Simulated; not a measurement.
# FePt (P4/mmm): cell relaxations under several functionals in Python

Wanted for FePt (P4/mmm): cell relaxations under several functionals.

All numbers are computed with the Python package of the program. The levels of theory stand in the script.

**1. Starting point**

Symmetry: P4/mmm, No. 123, tetragonal system. Conventional cell: a = 2.724 Å, b = 2.724 Å, c = 3.720 Å, α = 90.00°, β = 90.00°, γ = 90.00°. Around Fe (site symmetry 4/mmm) lie 8 Pt at 2.68 Å and 4 Fe at 2.72 Å. Pt (site symmetry 4/mmm) has 8 Fe at 2.68 Å and 4 Pt at 2.72 Å as nearest neighbours.

fept.extxyz, read by the script:

```xyz
2
Lattice="2.7235 0.0 0.0 0.0 2.7235 0.0 0.0 0.0 3.72" Properties=species:S:1:pos:R:3:initial_magmoms:R:1 pbc="T T T"
Fe    0.00000000    0.00000000    0.00000000  4.50
Pt    1.36175000    1.36175000    1.86000000  0.00
```

**2. The code**

lattice_fept.py reads:

```python
"""How the lattice of FePt depends on the functional."""

import dft as az
import numpy as np

def edges_and_angles(cell):
    cell = np.asarray(cell)
    a, b, c = np.linalg.norm(cell, axis=1)
    cosines = cell[1] @ cell[2] / (b * c), cell[0] @ cell[2] / (a * c), cell[0] @ cell[1] / (a * b)
    return (a, b, c, *np.degrees(np.arccos(cosines)))

crystal = az.Crystal.from_extxyz("fept.extxyz")

setup = (
    crystal.calculation()
    .occupations("methfessel_paxton", width=0.05)
    .kpoints(spacing=0.32)
    .basis(320)
    .eigensolver("davidson", full_accuracy=True)
    .spin("collinear")
    .relax(cell=True, force_tolerance=0.001)
)

levels = [("pbe", "d3bj"), ("revpbe", "d3bj"), ("pbesol", "none"), ("pbe", "none")]
print("level            a       b       c    alpha   beta  gamma  V/atom  steps")
for name, dispersion in levels:
    seen = []
    run = setup.functional(name, dispersion=dispersion).session().plan()
    result = run.execute(on_event=lambda e: seen.append(e) if e["event"] == "relax_step" else None)
    cell = result.lattice.cell_ang
    label = name if dispersion == "none" else f"{name}+{dispersion}"
    print("{:13s} {:7.4f} {:7.4f} {:7.4f} {:6.2f} {:6.2f} {:6.2f}".format(label, *edges_and_angles(cell)), f"{abs(np.linalg.det(cell)) / len(result.lattice.sites):7.3f} {len(seen):5d}")
```

**3. What the engine is handed**

The package turns the script's settings into the engine's input (first run):

```yaml
crystal:
  lattice:
    - [2.7235, 0.0, 0.0]
    - [0.0, 2.7235, 0.0]
    - [0.0, 0.0, 3.72]
  atoms:
    - { symbol: Fe, position: [0.0, 0.0, 0.0], spin: 4.5 }
    - { symbol: Pt, position: [0.5, 0.5, 0.5], spin: 0.0 }
basis:
  ecutwfc: 320.0
kpoints:
  mp_grid:
    kspacing: 0.32
hamiltonian:
  xc: pbe
  dispersion: d3bj
magnetization:
  spin_polarized: true
scf:
  occupations:
    method: methfessel_paxton
    width: 0.05
  eigensolver:
    kind: davidson
    full_accuracy: true
relax:
  f_tol: 0.001
  cell: {}
```

**4. Launch**

Started as:

```bash
$ python lattice_fept.py
```

Output:

```text
level            a       b       c    alpha   beta  gamma  V/atom  steps
DeckWarning: basis.ecutwfc = 320 eV is below the records' recommended 420 eV, and the density's cutoff is lower with it unless basis.ecutrho_ratio is high enough to keep the records' density cutoff: compare with a run at a higher cutoff
DeckWarning: where an SCF of this run starts from atoms to list the orders of its open shells, Fe (site 0, from 0) starts with 4.00 μB on its 3d shell, in the place of the 4.50 μB that the deck gives it: its open shells can hold no more by Hund's first rule. To start from spheres of the given moment, type scf.initial_density.shell_occupations: []
pbe+d3bj       2.7030  2.7030  3.7240  90.00  90.00  90.00  13.604    14
revpbe+d3bj    2.6940  2.6940  3.7099  90.00  90.00  90.00  13.462    13
pbesol         2.6916  2.6916  3.7111  90.00  90.00  90.00  13.443    12
pbe            2.7274  2.7274  3.7650  90.00  90.00  90.00  14.004    16
```

(Warnings from the package without file and line.)

It took 4.7 min on 1 thread of Arm Neoverse V2, shared host; peak memory 0.42 GiB.

Lines on the test bed's own set-up are left out of the output.

**5. The engine's runs**

The 4 runs, in the order started:

| run | functional | dispersion | energy (eV/atom) | final volume (Å³/atom) | moment (μB/cell) | SCF cycles in all | CPU time (s) |
| --- | --- | --- | --- | --- | --- | --- | --- |
| 1 | pbe | d3bj | -8502.4322 | 13.60 | 3.30 | 93 | 67 |
| 2 | revpbe | d3bj | -8509.5435 | 13.46 | 3.30 | 92 | 67 |
| 3 | pbesol | none | -8416.4456 | 13.44 | 3.30 | 85 | 62 |
| 4 | pbe | none | -8501.8948 | 14.00 | 3.32 | 118 | 84 |

Energies are free energies F = E - TS of the smeared occupations. Totals under unlike functionals or potentials can't be compared directly.

**6. How the relaxation of run 1 went**

Relaxation path:

```
step  E - E(step 1) (eV/cell)  largest force component (eV/Å)  pressure (GPa)  volume (Å³)
   1                   0.0000                          0.0000           -3.20        27.59
   2                  -0.0426                          0.0000            4.10        26.99
   3                  -0.0225                          0.0000           -0.07        27.32
   4                  -0.0232                          0.0000            0.03        27.31
   5                  -0.0230                          0.0000            0.00        27.32
   6                  -0.0031                          0.0000           -1.00        27.32
   7                  -0.0095                          0.0000           -0.11        27.23
   8                  -0.0100                          0.0000           -0.03        27.23
   9                  -0.0102                          0.0000            0.00        27.22
  10                  -0.0040                          0.0000           -0.17        27.22
  11                  -0.0052                          0.0000            0.01        27.21
  12                  -0.0042                          0.0000           -0.01        27.21
  13                  -0.0043                          0.0000            0.00        27.21
  14                  -0.0038                          0.0000            0.00        27.21
```

Step 1 is the start. Steps 6, 10, 12, 14 each repeat the geometry before them on a plane-wave basis chosen anew, so the energy can jump there without any move. Step 2 was tried and not accepted. The walk judges its steps with a correction for the finite basis (Pulay term) that this column leaves out, so accepted steps can climb here and lower ones be refused. The cutoff lies under the recommended one, as the log warns, so the cell and pressures carry a basis error.

|  | before | after | change |
| --- | --- | --- | --- |
| a (Å) | 2.724 | 2.703 | -0.8 % |
| b (Å) | 2.724 | 2.703 | -0.8 % |
| c (Å) | 3.720 | 3.724 | +0.1 % |
| volume (Å³/atom) | 13.80 | 13.60 | -1.4 % |
| shortest distance (Å) | 2.677 | 2.668 | -0.3 % |
| space group (0.01 Å) | P4/mmm | P4/mmm | same |

Forces and stress were held to the start's 16 operations: a distortion of lower symmetry was not tested.

**7. How the relaxation of run 4 went**

The steps of the relaxation:

```
step  energy from step 1 (eV/cell)  largest force component (eV/Å)  pressure (GPa)  volume (Å³)
   1                        0.0000                          0.0000            3.30        27.59
   2                        0.0447                          0.0000           -3.96        28.22
   3                        0.0156                          0.0000            0.14        27.86
   4                        0.0163                          0.0000           -0.01        27.87
   5                       -0.0022                          0.0000            1.07        27.87
   6                        0.0035                          0.0000            0.22        27.96
   7                        0.0050                          0.0000            0.02        27.98
   8                       -0.0022                          0.0000            0.23        27.98
   9                       -0.0006                          0.0000            0.02        28.00
  10                       -0.0024                          0.0000            0.04        28.00
  11                       -0.0020                          0.0000           -0.02        28.01
  12                       -0.0021                          0.0000           -0.01        28.01
  13                       -0.0023                          0.0000            0.00        28.01
  14                       -0.0014                          0.0000            0.00        28.01
  15                       -0.0015                          0.0000            0.00        28.01
  16                       -0.0015                          0.0000            0.00        28.01
```

Step 1 is the start. Steps 5, 8, 10, 12, 14, 16 each repeat the geometry before them on a plane-wave basis chosen anew, so the energy can jump there without any move. Step 2 was tried and not accepted. The walk judges its steps with a correction for the finite basis (Pulay term) that this column leaves out, so accepted steps can climb here and lower ones be refused. The cutoff lies under the recommended one, as the log warns, so the cell and pressures carry a basis error.

|  | before | after | change |
| --- | --- | --- | --- |
| a (Å) | 2.724 | 2.727 | +0.1 % |
| b (Å) | 2.724 | 2.727 | +0.1 % |
| c (Å) | 3.720 | 3.765 | +1.2 % |
| volume (Å³/atom) | 13.80 | 14.00 | +1.5 % |
| shortest distance (Å) | 2.677 | 2.695 | +0.7 % |
| space group (0.01 Å) | P4/mmm | P4/mmm | same |

Forces and stress were held to the start's 16 operations: a distortion of lower symmetry was not tested.

**8. Summary of results**

| quantity | value |
| --- | --- |
| runs compared | 4 |
| FePt (run 1): relaxed volume, space group | 13.60 Å³/atom, P4/mmm |
| FePt (run 2): relaxed volume, space group | 13.46 Å³/atom, P4/mmm |
| FePt (run 3): relaxed volume, space group | 13.44 Å³/atom, P4/mmm |
| FePt (run 4): relaxed volume, space group | 14.00 Å³/atom, P4/mmm |

In words: Runs 1, 2, 3, 4: each has a cutoff under the recommended one, so what rests on them isn't a property of the system. From smallest to largest: PBEsol (13.44 Å³ an atom, -2.6 % against the start), revPBE+D3BJ (13.46 Å³ an atom, -2.4 % against the start), PBE+D3BJ (13.60 Å³ an atom, -1.4 % against the start) and PBE (14.00 Å³ an atom, +1.5 % against the start). The spread is 4.2 % in volume. Reading the output:
- The cutoff lies under the one recommended for these potentials.
- Forces vanish by symmetry, so the ions can't move, and the end may be a saddle.
- The mesh is modest for a metal, so energies can be off by several to tens of meV an atom and pressures by half a GPa or more; differences at equal mesh fare better.
- Spin-orbit coupling, which matters for elements this heavy, is left out.
